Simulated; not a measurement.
# HoNb3I: a trial structure relaxed

Aim: relax a trial structure of HoNb3I and see where it ends.

Program: an electronic-structure code. Level of theory: DFT PBE, scalar-relativistic, plane waves, PAW; 4f electrons in the core of a trivalent norm-conserving potential. These are calculated values, not measurements.

**1. The system as given**

Symmetry: Pm-3m, No. 221, cubic system. The conventional cell has a = 4.786 Å, b = 4.786 Å, c = 4.786 Å, α = 90.00°, β = 90.00°, γ = 90.00°. Ho (site symmetry m-3m) is surrounded by 12 Nb at 3.38 Å. Nb (site symmetry 4/mmm) is surrounded by 2 I at 2.39 Å. I (site symmetry m-3m) has 6 Nb at 2.39 Å in its first shell of neighbours.

As a file:

```
CELL_PARAMETERS angstrom
4.78618 0.00000 0.00000
0.00000 4.78618 0.00000
0.00000 0.00000 4.78618
ATOMIC_POSITIONS crystal
Ho 0.50000 0.50000 0.50000
Nb 0.00000 0.00000 0.50000
Nb 0.50000 0.00000 0.00000
Nb 0.00000 0.50000 0.00000
I 0.00000 0.00000 0.00000
```

A structure generator made this guess: species swapped into a database cell of RbAuCl3 (Pm-3m, No. 221), with Ho on the Rb sites, I on the Au sites and Nb on the Cl sites. The dimensions are guesses.

**2. The guess as it stands, on a coarse mesh**

Contents of input.yaml:

```yaml
crystal:
  lattice:
    - [4.78618484, 0.0, 0.0]
    - [0.0, 4.78618484, 0.0]
    - [0.0, 0.0, 4.78618484]
  atoms:
    - { symbol: Ho, position: [0.5, 0.5, 0.5] }
    - { symbol: Nb, position: [0.0, 0.0, 0.5] }
    - { symbol: Nb, position: [0.5, 0.0, 0.0] }
    - { symbol: Nb, position: [0.0, 0.5, 0.0] }
    - { symbol: I, position: [0.0, 0.0, 0.0] }
basis:
  ecutwfc: 690
kpoints:
  mp_grid: { grid: [4, 4, 4] }
hamiltonian:
  xc: pbe
  pseudopotentials:
    kind: paw
    paw: { Ho: "pseudopotentials/pbe/nc/lanthanide_3plus/Ho.nc.paw" }
scf:
  occupations: { method: gaussian, width: 0.1 }
  lower_state_search: "off"
output:
  forces: true
  stress: true
  eigenvalues: true
```

On the command line:

```sh
$ dft run input.yaml --threads 1 --pin off --max-ram 2560MiB --backend cpu --events-out ev --progress --plain --runs-dir out
```

Log, cut to the lines that bear on the results:

```text
[...]
SCF converged after 9 iterations
Free energy (F): -22363.892170 eV
[...]
E sigma→0 (E₀):  -22363.878899 eV
Entropy (-TS):   -0.026542 eV (-5.308 meV/atom)
Fermi energy:    14.974893 eV
[...]
--- Forces (eV/Å), atoms counted from 1 ---
  atom   1  Ho     0.00000000    -0.00000000     0.00000000
  atom   2  Nb     0.00000000     0.00000000    -0.00000000
  atom   3  Nb     0.00000000    -0.00000000    -0.00000000
  atom   4  Nb     0.00000000    -0.00000000     0.00000000
  atom   5  I     -0.00000000     0.00000000     0.00000000
[...]
--- Stress (GPa, compression-positive) ---
       23.280341       0.000000       0.000000
        0.000000      23.280341      -0.000000
        0.000000       0.000000      23.280341
  P = ⅓ Tr σ = 23.2803 GPa (232.803 kbar)
--- Band table (eV; the first three rows and the last of 10) ---
[...]
```

Run time: 7.4 s. Hardware: 1 thread of Arm Neoverse V1, shared host; peak memory 0.44 GiB.

The probe gives pressure 23.3 GPa, largest force 0.00 eV/Å, gap on this mesh none (metal). A guess like this is first relaxed loosely on the coarse mesh.

**3. A loose first relaxation**

input.yaml: that of step 2 with these lines changed.

```diff
@@ -27 +27,6 @@
   eigenvalues: true
+relax:
+  adjacent_minimum: "off"
+  f_tol: 0.04
+  max_steps: 70
+  cell: { stress_tol: 0.4 }
```

On the command line:

```sh
$ dft run input.yaml --threads 1 --pin off --max-ram 2560MiB --backend cpu --events-out ev --progress --plain --runs-dir out
```

Log:

```text
Warning: RAYON_NUM_THREADS=1 ignored (pool sized by the plan → 1); use --threads N
Ho: read from a norm-conserving record beside PAW files; such a site has no one-centre terms, and under a hybrid no exact exchange with its core (scaled_semilocal), whatever hamiltonian.pseudopotentials.frozen_core_exchange says
Engine: dft, aarch64-unknown-linux-gnu
Pseudopotentials: kind: paw
Pseudopotential: Ho, nc, valence charge 11, recommended cutoff 680.284656 eV (normal), <dir>
Pseudopotential: Nb, paw, valence charge 13, recommended cutoff 420 eV (normal), Nb.paw
Pseudopotential: I, paw, valence charge 17, recommended cutoff 420 eV (normal), I.paw
Functional definition: PBE
  parameter kappa = 0.804
  parameter beta = 0.06672455060314922
  exchange = pbe_x(kappa = kappa, mu = beta*pi^2/3)
  correlation = pbe_c(beta = beta)
Crystal: 5 atoms, lattice volume = 109.640 Å³
Basis set: ecut = 690 eV, 4553 PW (Γ), exchange–correlation on 90×90×90 points (8 copies of the dense FFT grid, shifted against one another)
Bands: 41, of which v1, the nominal top of the filled ones, is band 34 counted from 1 (33 counted from 0)
Symmetry: 48 space group operations
Space group: Pm-3m (ITA 221), of the structure as read, at distance tolerance 4.8e-5 Å
k-points: 10 of 64
Non-local potential: Ho, projectors of the file, l = 0: 2, l = 1: 2, l = 2: 2, l = 3: 1
Non-local potential: Nb, projectors of the file, l = 0: 3, l = 1: 2, l = 2: 2, l = 3: 1
Non-local potential: I, projectors of the file, l = 0: 2, l = 1: 2, l = 2: 2, l = 3: 2
PAW form: soft (Blöchl's): semilocal exchange-correlation on the pseudo side does not see the compensation charge
PAW one-centre angular grid: Nb, 590 points (default); XC on 64 Gauss nodes
PAW one-centre angular grid: I, 590 points (default); XC on 64 Gauss nodes
Initial density: superposition of atomic densities (chi_scale 0.1, normalization cell, long waves kept (reshape's long-wave potential 0.00 eV rms))
Initial wavefunctions: pseudopotential atomic-orbital guess
Functional: x = pbe(κ = 0.804, μ = 0.2195149727645171), c = pbe(β = 0.06672455060314922)
SCF iter   1: F=—  HF=-22370.069577 eV  |F-HF|=—  |Δ(HF+E_count)|=         —  Δρ=8.78e-2  dr2=3.03e1  ethr=3.10e-3  ⟨swp⟩=5.6  Hψ=1739  notcnv=0
preconditioner: auto → Kerker (q_TF=auto, 2.513 Å⁻¹)  [metal: Δε(μ)=0.034 eV  Ē_g=5.127 eV  σ=0.100 eV  W_gap=0.19  n_scr=26 (ndim 8)  ℏωp=17.7 eV  f_vac=0.000  D(μ)=3.81/eV (n_scr^D=26)]
SCF iter   2: F=—  HF=-22365.627367 eV  |F-HF|=—  |Δ(HF+E_count)|=    4.44e0  Δρ=4.29e-2  dr2=6.61e0  ethr=3.10e-3  ⟨swp⟩=3.1  Hψ=882  notcnv=0  defer=17
preconditioner: auto → Resta (q_TF=auto, 2.513 Å⁻¹)  ε∞=12.0  [insulator: Δε(μ)=0.170 eV  Ē_g=5.354 eV  σ=0.100 eV  W_gap=0.75  n_scr=26 (ndim 8)  ℏωp=17.7 eV  f_vac=0.000  D(μ)=2.84/eV (n_scr^D=18)  ε∞_Penn≈12.0]
SCF iter   3: F=—  HF=-22364.008948 eV  |F-HF|=—  |Δ(HF+E_count)|=    1.62e0  Δρ=1.13e-2  dr2=4.52e-1  ethr=3.10e-3  ⟨swp⟩=2.9  Hψ=677  notcnv=0  defer=20
SCF iter   4: F=—  HF=-22363.893169 eV  |F-HF|=—  |Δ(HF+E_count)|=   1.16e-1  Δρ=2.58e-3  dr2=5.46e-3  ethr=6.75e-4  ⟨swp⟩=2.8  Hψ=759  notcnv=0  defer=18
SCF iter   5: F=—  HF=-22363.892483 eV  |F-HF|=—  |Δ(HF+E_count)|=   6.86e-4  Δρ=7.19e-4  dr2=1.04e-3  ethr=8.15e-6  ⟨swp⟩=2.1  Hψ=650  notcnv=0  defer=18
SCF iter   6: F=—  HF=-22363.892256 eV  |F-HF|=—  |Δ(HF+E_count)|=   2.27e-4  Δρ=1.96e-4  dr2=6.31e-5  ethr=1.56e-6  ⟨swp⟩=2.0  Hψ=674  notcnv=0  defer=18
SCF iter   7: F=—  HF=-22363.892171 eV  |F-HF|=—  |Δ(HF+E_count)|=   8.52e-5  Δρ=5.88e-5  dr2=4.84e-6  ethr=9.41e-8  ⟨swp⟩=2.0  Hψ=605  notcnv=0  defer=18
SCF iter   8: F=—  HF=-22363.892170 eV  |F-HF|=—  |Δ(HF+E_count)|=   8.31e-7  Δρ=1.30e-5  dr2=1.92e-7  ethr=7.23e-9  ⟨swp⟩=2.4  Hψ=672  notcnv=0  defer=18
SCF iter   9: F=-22363.892170 eV  HF=-22363.892170 eV  |F-HF|=1.41e-8  |Δ(HF+E_count)|=   2.27e-8  Δρ=3.05e-6  dr2=2.23e-8  ethr=1.49e-10  ⟨swp⟩=14.6  Hψ=2360  notcnv=0
SCF 1 converged in 9 iterations: F = -22363.892170 eV  dr2 = 2.23e-8
relax step   1: F+E_penalty+E_count = -22363.89217030 eV  Δ(F+E_penalty+E_count) = +0.000e0 eV  max|allowed force component| = 1.678e-29 eV/Å  Δτ_max = 0.0000 Å  P = +23.280 GPa  Ω = 109.640 Å³  (9 SCF iters, dr2 threshold 1.00e-7 eV, accepted)
Crystal: 5 atoms, lattice volume = 126.469 Å³
Basis set: ecut = 690 eV, 5185 PW (Γ), exchange–correlation on 90×90×90 points (8 copies of the dense FFT grid, shifted against one another)
Initial density: handed on by an earlier stage of this run
Initial wavefunctions: those handed on with the density
iter 1 solved again at ethr=4.36e-4 eV; its pass at ethr=3.10e-3 eV (dr2=2.92e-1 eV) is discarded
SCF iter   1: F=—  HF=-22365.153273 eV  |F-HF|=—  |Δ(HF+E_count)|=         —  Δρ=7.81e-3  dr2=2.92e-1  ethr=4.36e-4  ⟨swp⟩=1.5  Hψ=2500  notcnv=0
preconditioner: auto → Kerker (q_TF=auto, 2.454 Å⁻¹)  [metal: Δε(μ)=0.022 eV  Ē_g=5.153 eV  σ=0.100 eV  W_gap=0.12  n_scr=26 (ndim 8)  ℏωp=16.5 eV  f_vac=0.000  D(μ)=7.76/eV (n_scr^D=80)]
SCF iter   2: F=—  HF=-22365.111766 eV  |F-HF|=—  |Δ(HF+E_count)|=   4.15e-2  Δρ=4.61e-3  dr2=9.54e-2  ethr=4.35e-4  ⟨swp⟩=2.1  Hψ=518  notcnv=0
SCF iter   3: F=—  HF=-22365.091924 eV  |F-HF|=—  |Δ(HF+E_count)|=   1.98e-2  Δρ=7.71e-4  dr2=8.61e-4  ethr=1.42e-4  ⟨swp⟩=2.9  Hψ=699  notcnv=0
SCF iter   4: F=—  HF=-22365.091835 eV  |F-HF|=—  |Δ(HF+E_count)|=   8.92e-5  Δρ=2.42e-4  dr2=1.74e-4  ethr=1.28e-6  ⟨swp⟩=3.0  Hψ=879  notcnv=0
SCF iter   5: F=—  HF=-22365.091738 eV  |F-HF|=—  |Δ(HF+E_count)|=   9.65e-5  Δρ=9.13e-5  dr2=2.70e-5  ethr=2.59e-7  ⟨swp⟩=2.1  Hψ=527  notcnv=0
SCF iter   6: F=—  HF=-22365.091734 eV  |F-HF|=—  |Δ(HF+E_count)|=   4.69e-6  Δρ=2.05e-5  dr2=7.90e-7  ethr=4.02e-8  ⟨swp⟩=2.1  Hψ=601  notcnv=0
SCF iter   7: F=-22365.091733 eV  HF=-22365.091733 eV  |F-HF|=8.12e-8  |Δ(HF+E_count)|=   1.37e-7  Δρ=6.60e-6  dr2=1.16e-7  ethr=7.46e-10  ⟨swp⟩=11.5  Hψ=2141  notcnv=0
SCF 2 converged in 7 iterations: F = -22365.091733 eV  dr2 = 1.16e-7
relax step   2: F+E_penalty+E_count = -22365.09173330 eV  Δ(F+E_penalty+E_count) = -1.200e0 eV  max|allowed force component| = 9.650e-30 eV/Å  Δτ_max = 0.0000 Å  P = +2.060 GPa  Ω = 126.469 Å³  energy of the carried Pulay correction = -2.863e-4 eV  (7 SCF iters, dr2 threshold 5.00e-7 eV, accepted)
Crystal: 5 atoms, lattice volume = 128.381 Å³
Basis set: ecut = 690 eV, 5257 PW (Γ), exchange–correlation on 90×90×90 points (8 copies of the dense FFT grid, shifted against one another)
iter 1 solved again at ethr=5.12e-6 eV; its pass at ethr=3.10e-3 eV (dr2=3.43e-3 eV) is discarded
SCF iter   1: F=—  HF=-22365.107443 eV  |F-HF|=—  |Δ(HF+E_count)|=         —  Δρ=8.45e-4  dr2=3.55e-3  ethr=5.12e-6  ⟨swp⟩=2.2  Hψ=2337  notcnv=0
preconditioner: auto → Kerker (q_TF=auto, 2.448 Å⁻¹)  [metal: Δε(μ)=0.070 eV  Ē_g=5.054 eV  σ=0.100 eV  W_gap=0.38  n_scr=26 (ndim 8)  ℏωp=16.4 eV  f_vac=0.000  D(μ)=7.75/eV (n_scr^D=80)]
SCF iter   2: F=—  HF=-22365.106943 eV  |F-HF|=—  |Δ(HF+E_count)|=   5.00e-4  Δρ=4.91e-4  dr2=1.16e-3  ethr=5.12e-6  ⟨swp⟩=2.0  Hψ=439  notcnv=0
SCF iter   3: F=—  HF=-22365.106745 eV  |F-HF|=—  |Δ(HF+E_count)|=   1.98e-4  Δρ=9.98e-5  dr2=1.68e-5  ethr=1.73e-6  ⟨swp⟩=2.2  Hψ=538  notcnv=0
SCF iter   4: F=—  HF=-22365.106672 eV  |F-HF|=—  |Δ(HF+E_count)|=   7.31e-5  Δρ=4.02e-5  dr2=5.65e-6  ethr=2.51e-8  ⟨swp⟩=2.9  Hψ=848  notcnv=0
iter 5 did not close the SCF: its close was put off for the readings that it lacked (scf_convergence_deferred on its scf_iter line)
SCF iter   5: F=-22365.106671 eV  HF=-22365.106671 eV  |F-HF|=5.61e-8  |Δ(HF+E_count)|=   9.40e-7  Δρ=9.53e-6  dr2=1.62e-7  ethr=8.43e-9  ⟨swp⟩=2.1  Hψ=554  notcnv=0
SCF iter   6: F=-22365.106671 eV  HF=-22365.106671 eV  |F-HF|=1.70e-8  |Δ(HF+E_count)|=   2.97e-8  Δρ=4.35e-6  dr2=3.28e-8  ethr=2.43e-10  ⟨swp⟩=5.5  Hψ=1991  notcnv=0
SCF 3 converged in 6 iterations: F = -22365.106671 eV  dr2 = 3.28e-8
relax step   3: F+E_penalty+E_count = -22365.10667080 eV  Δ(F+E_penalty+E_count) = -1.494e-2 eV  max|allowed force component| = 8.362e-30 eV/Å  Δτ_max = 0.0000 Å  P = +0.470 GPa  Ω = 128.381 Å³  energy of the carried Pulay correction = -3.163e-4 eV  (6 SCF iters, dr2 threshold 5.00e-7 eV, accepted)
Crystal: 5 atoms, lattice volume = 128.956 Å³
Basis set: ecut = 690 eV, 5377 PW (Γ), exchange–correlation on 90×90×90 points (8 copies of the dense FFT grid, shifted against one another)
iter 1 solved again at ethr=4.27e-7 eV; its pass at ethr=3.10e-3 eV (dr2=2.86e-4 eV) is discarded
SCF iter   1: F=—  HF=-22365.107590 eV  |F-HF|=—  |Δ(HF+E_count)|=         —  Δρ=2.52e-4  dr2=3.17e-4  ethr=4.27e-7  ⟨swp⟩=3.0  Hψ=2215  notcnv=0
preconditioner: auto → Kerker (q_TF=auto, 2.446 Å⁻¹)  [metal: Δε(μ)=0.069 eV  Ē_g=5.036 eV  σ=0.100 eV  W_gap=0.37  n_scr=26 (ndim 8)  ℏωp=16.3 eV  f_vac=0.000  D(μ)=7.83/eV (n_scr^D=80)]
SCF iter   2: F=—  HF=-22365.107548 eV  |F-HF|=—  |Δ(HF+E_count)|=   4.25e-5  Δρ=1.41e-4  dr2=9.38e-5  ethr=4.27e-7  ⟨swp⟩=2.0  Hψ=461  notcnv=0
SCF iter   3: F=—  HF=-22365.107530 eV  |F-HF|=—  |Δ(HF+E_count)|=   1.82e-5  Δρ=2.40e-5  dr2=1.21e-6  ethr=1.40e-7  ⟨swp⟩=2.2  Hψ=551  notcnv=0
iter 4 did not close the SCF: its close was put off for the readings that it lacked (scf_convergence_deferred on its scf_iter line)
SCF iter   4: F=-22365.107530 eV  HF=-22365.107530 eV  |F-HF|=7.32e-8  |Δ(HF+E_count)|=   6.37e-8  Δρ=7.75e-6  dr2=1.49e-7  ethr=1.81e-9  ⟨swp⟩=2.8  Hψ=729  notcnv=0
iter 5 did not close the SCF: its close was put off for the readings that it lacked (scf_convergence_deferred on its scf_iter line)
SCF iter   5: F=-22365.107530 eV  HF=-22365.107530 eV  |F-HF|=1.31e-8  |Δ(HF+E_count)|=   1.09e-8  Δρ=2.72e-6  dr2=1.92e-8  ethr=2.22e-10  ⟨swp⟩=2.0  Hψ=608  notcnv=0
SCF iter   6: F=-22365.107530 eV  HF=-22365.107530 eV  |F-HF|=2.40e-10  |Δ(HF+E_count)|=   2.71e-9  Δρ=5.97e-7  dr2=7.97e-10  ethr=2.87e-11  ⟨swp⟩=4.3  Hψ=1560  notcnv=0
SCF 4 converged in 6 iterations: F = -22365.107530 eV  dr2 = 7.97e-10
relax step   4: F+E_penalty+E_count = -22365.10752972 eV  Δ(F+E_penalty+E_count) = -8.589e-4 eV  max|allowed force component| = 1.194e-29 eV/Å  Δτ_max = 0.0000 Å  P = +0.015 GPa  Ω = 128.956 Å³  energy of the carried Pulay correction = -3.252e-4 eV  (6 SCF iters, dr2 threshold 5.00e-7 eV, accepted)
Initial wavefunctions: pseudopotential atomic-orbital guess (no wavefunctions were taken with the density)
iter 1 solved again at ethr=7.22e-8 eV; its pass at ethr=3.10e-3 eV (dr2=4.84e-5 eV) is discarded
SCF iter   1: F=—  HF=-22365.109416 eV  |F-HF|=—  |Δ(HF+E_count)|=         —  Δρ=1.91e-4  dr2=2.36e-6  ethr=7.22e-8  ⟨swp⟩=4.7  Hψ=3432  notcnv=0
preconditioner: auto → Kerker (q_TF=auto, 2.446 Å⁻¹)  [metal: Δε(μ)=0.070 eV  Ē_g=5.035 eV  σ=0.100 eV  W_gap=0.38  n_scr=26 (ndim 8)  ℏωp=16.3 eV  f_vac=0.000  D(μ)=7.82/eV (n_scr^D=80)]
SCF iter   2: F=—  HF=-22365.109410 eV  |F-HF|=—  |Δ(HF+E_count)|=   5.77e-6  Δρ=9.80e-5  dr2=6.31e-7  ethr=3.52e-9  ⟨swp⟩=2.1  Hψ=522  notcnv=0
iter 3 did not close the SCF: its close was put off for the readings that it lacked (scf_convergence_deferred on its scf_iter line)
SCF iter   3: F=-22365.109434 eV  HF=-22365.109434 eV  |F-HF|=4.30e-9  |Δ(HF+E_count)|=   2.44e-5  Δρ=1.47e-6  dr2=5.86e-10  ethr=9.42e-10  ⟨swp⟩=2.1  Hψ=703  notcnv=0
iter 4 did not close the SCF: its close was put off for the readings that it lacked (scf_convergence_deferred on its scf_iter line)
SCF iter   4: F=-22365.109434 eV  HF=-22365.109434 eV  |F-HF|=7.28e-12  |Δ(HF+E_count)|=   3.99e-9  Δρ=2.62e-7  dr2=8.03e-11  ethr=1.00e-12  ⟨swp⟩=3.2  Hψ=911  notcnv=0
iter 5 did not close the SCF: its close was put off for the readings that it lacked (scf_convergence_deferred on its scf_iter line)
SCF iter   5: F=-22365.109434 eV  HF=-22365.109434 eV  |F-HF|=3.64e-12  |Δ(HF+E_count)|=  3.64e-12  Δρ=6.05e-8  dr2=3.68e-12  ethr=1.00e-12  ⟨swp⟩=1.1  Hψ=411  notcnv=0
iter 6 did not close the SCF: its close was put off for the readings that it lacked (scf_convergence_deferred on its scf_iter line)
SCF iter   6: F=-22365.109434 eV  HF=-22365.109434 eV  |F-HF|=7.28e-12  |Δ(HF+E_count)|=  3.64e-12  Δρ=1.33e-8  dr2=3.18e-13  ethr=1.00e-12  ⟨swp⟩=1.0  Hψ=410  notcnv=0
SCF iter   7: F=-22365.109434 eV  HF=-22365.109434 eV  |F-HF|=0.00e0  |Δ(HF+E_count)|=  7.28e-12  Δρ=2.70e-9  dr2=1.50e-14  ethr=1.00e-12  ⟨swp⟩=4.3  Hψ=1256  notcnv=0
SCF 5 converged in 7 iterations: F = -22365.109434 eV  dr2 = 1.50e-14
relax step   5: F+E_penalty+E_count = -22365.10943423 eV  Δ(F+E_penalty+E_count) = -1.905e-3 eV  max|allowed force component| = 1.052e-29 eV/Å  Δτ_max = 0.0000 Å  P = +0.050 GPa  Ω = 128.956 Å³  stress off target by 5.03e-2 GPa  SCF on the basis re-selected at this cell (its energy is not comparable with the rows above)  (7 SCF iters)
basis re-selected at this cell: Δ(F+E_penalty+E_count) = -1.905e-3 eV, ΔP = +0.035 GPa vs the last step (what re-selecting the basis moved, of the pressure what is left beyond the Pulay correction that the steps carried, after the strain that the cell walked since its last selection, with what the two solves' SCF thresholds leave and, on support functions, any second-order correction that the steps lacked; it is no measure of the basis error at this ecutwfc). This SCF's stress stands 5.03e-2 GPa from its target on what of the cell is left free (relax.cell.stress_tol is 4.00e-1 GPa) and its largest allowed force component is 1.05e-29 eV/Å (relax.f_tol is 4.00e-2 eV/Å): within both
SCF converged after 7 iterations
Free energy (F): -22365.109434 eV
Harris-Foulkes:  -22365.109434 eV  (|F-HF|=0.00e0)
Internal energy: -22365.070314 eV  (E = F + TS)
E sigma→0 (E₀):  -22365.089874 eV
Entropy (-TS):   -0.039121 eV (-7.824 meV/atom)
Fermi energy:    12.382806 eV
--- Per-component energies (eV) ---
  E_band       = -872.763705
  E_kinetic    = 1661.043591
  E_local      = -5793.343879  (includes V_loc(G=0)·N_el)
  E_nonlocal   = 289.916753
  E_hartree    = 2337.945553
  E_xc         = -950.284942
  E_vxc        = -963.810825  (∫ρ·V_xc dr)
  E_paw        = -14039.830608  (= ΣΔE_a)
  E_vpaw       = -742.460429  (= ΣTr[D̂ρ^β])
  E_aug_tail   = -0.000015  (compensation charges beyond the density's cutoff)
  E_ewald      = -5870.516768
  E_smearing   = -0.039121  (= −TS)
  E_closure    = -0.000000  (closes the sum)
  Σ components = -22365.109434   (vs F -22365.109434, Δ=0.00e0)
--- Forces (eV/Å), atoms counted from 1 ---
  atom   1  Ho    -0.00000000    -0.00000000    -0.00000000
  atom   2  Nb    -0.00000000    -0.00000000     0.00000000
  atom   3  Nb    -0.00000000     0.00000000    -0.00000000
  atom   4  Nb     0.00000000    -0.00000000     0.00000000
  atom   5  I     -0.00000000    -0.00000000     0.00000000
  max |Σ_I F_I| component: 1.58e-29 eV/Å
--- Stress (GPa, compression-positive) ---
        0.050305      -0.000000       0.000000
       -0.000000       0.050305      -0.000000
        0.000000      -0.000000       0.050305
  P = ⅓ Tr σ = 0.0503 GPa (0.503 kbar)
--- Band table (eV; the first three rows and the last of 10) ---
  k-point 0: bands = ["-42.6003", "-42.5820", "-42.5820", "-37.0461", "-35.3091", "-35.3091", "-35.2468", "-35.2468", "-35.2468", "-18.9562", "-18.9562", "-18.9562", "-18.6004", "-18.6004", "-18.6004", "-18.5973", "-18.5973", "-18.5973", "-11.7633", "-11.7633", "-11.7633", "-4.1517", "7.2680", "7.2680", "7.2680", "8.2669", "9.9331", "9.9331", "9.9331", "10.4661", "10.4661", "12.1999", "12.1999", "12.6538", "12.6538", "12.6538", "14.6370", "14.6370", "14.6370", "14.8190", "15.7838"]
  k-point 1: bands = ["-42.5974", "-42.5828", "-42.5820", "-37.0461", "-35.3150", "-35.3091", "-35.2468", "-35.2468", "-35.2468", "-18.9511", "-18.9511", "-18.9444", "-18.6110", "-18.6034", "-18.6034", "-18.5985", "-18.5985", "-18.5980", "-11.7679", "-11.7641", "-11.7641", "-3.9234", "5.9160", "7.0282", "7.0282", "8.7846", "10.0774", "10.4326", "10.4326", "10.6050", "10.8360", "12.2292", "12.3423", "12.7003", "12.8761", "12.8761", "14.1722", "14.1722", "14.2854", "14.6381", "15.1281"]
  k-point 2: bands = ["-42.5941", "-42.5841", "-42.5820", "-37.0461", "-35.3209", "-35.3091", "-35.2469", "-35.2469", "-35.2468", "-18.9459", "-18.9459", "-18.9318", "-18.6224", "-18.6077", "-18.6077", "-18.5987", "-18.5985", "-18.5985", "-11.7725", "-11.7648", "-11.7648", "-3.6700", "4.9147", "6.8346", "6.8346", "9.6725", "10.1947", "10.2615", "10.9602", "10.9602", "11.4011", "12.0037", "12.2573", "12.5736", "13.2273", "13.2273", "13.4807", "13.6711", "13.6711", "14.4203", "14.4203"]
  k-point 9: bands = ["-42.5840", "-42.5840", "-42.5840", "-37.0460", "-35.3268", "-35.3268", "-35.2470", "-35.2470", "-35.2470", "-19.2003", "-18.7908", "-18.7908", "-18.6680", "-18.6680", "-18.6680", "-18.5494", "-18.5494", "-18.5494", "-11.7670", "-11.7670", "-11.7670", "-2.6283", "4.5419", "4.5419", "4.5419", "10.0577", "11.0431", "11.0431", "11.0431", "12.0686", "12.0686", "12.0686", "12.4594", "12.4594", "12.4594", "13.2172", "13.2172", "14.5153", "14.5153", "14.5153", "14.8490"]
--- Relaxed structure (4 steps of the walk, 4 accepted, 1 SCFs on fresh bases) ---
  F+E_penalty+E_count = -22365.10943423 eV   max|allowed force component| = 1.052e-29 eV/Å   (the final SCF, on the basis selected at the relaxed cell)
  cell:  # Å, volume = 128.9562 Å³
    - [5.05220240956231, 1.8537075714727145e-33, 2.5679065925163142e-33]
    - [2.110498230724346e-33, 5.05220240956231, 0.0]
    - [2.69630192214213e-33, 0.0, 5.05220240956231]
  atoms:
    - { symbol: Ho, position: [0.5, 0.5, 0.5] }
    - { symbol: Nb, position: [-2.787413705244758e-36, -2.5778337274140586e-36, 0.5] }
    - { symbol: Nb, position: [0.5, -4.82033949050663e-37, -5.449079423813799e-37] }
    - { symbol: Nb, position: [-1.9490937938908646e-36, 0.5, 7.125719246540111e-37] }
    - { symbol: I, position: [1.4041858514667627e-36, 5.6586594017218814e-37, 1.886219800589718e-37] }
```

It took 40 s on 1 thread of Arm Neoverse V1, shared host; peak memory 0.47 GiB.

Step by step:

| step | E - E(step 1) (eV/cell) | largest force component (eV/Å) | pressure (GPa) | volume (Å³) |
| --- | --- | --- | --- | --- |
| 1 | 0.0000 | 0.0000 | 23.28 | 109.64 |
| 2 | -1.1996 | 0.0000 | 2.06 | 126.47 |
| 3 | -1.2145 | 0.0000 | 0.47 | 128.38 |
| 4 | -1.2154 | 0.0000 | 0.02 | 128.96 |
| 5 | -1.2173 | 0.0000 | 0.05 | 128.96 |

Step 1 is the start. Step 5 repeats the geometry before it on a plane-wave basis chosen anew for that cell, so its energy need not be comparable with the rows above.

|  | before | after | change |
| --- | --- | --- | --- |
| a (Å) | 4.786 | 5.052 | +5.6 % |
| b (Å) | 4.786 | 5.052 | +5.6 % |
| c (Å) | 4.786 | 5.052 | +5.6 % |
| volume (Å³/atom) | 21.93 | 25.79 | +17.6 % |
| shortest distance (Å) | 2.393 | 2.526 | +5.6 % |
| space group (0.01 Å) | Pm-3m | Pm-3m | same |

Forces and stress were held to the start's 48 operations: a distortion of lower symmetry was not tested.

[end of part 1 of 3]
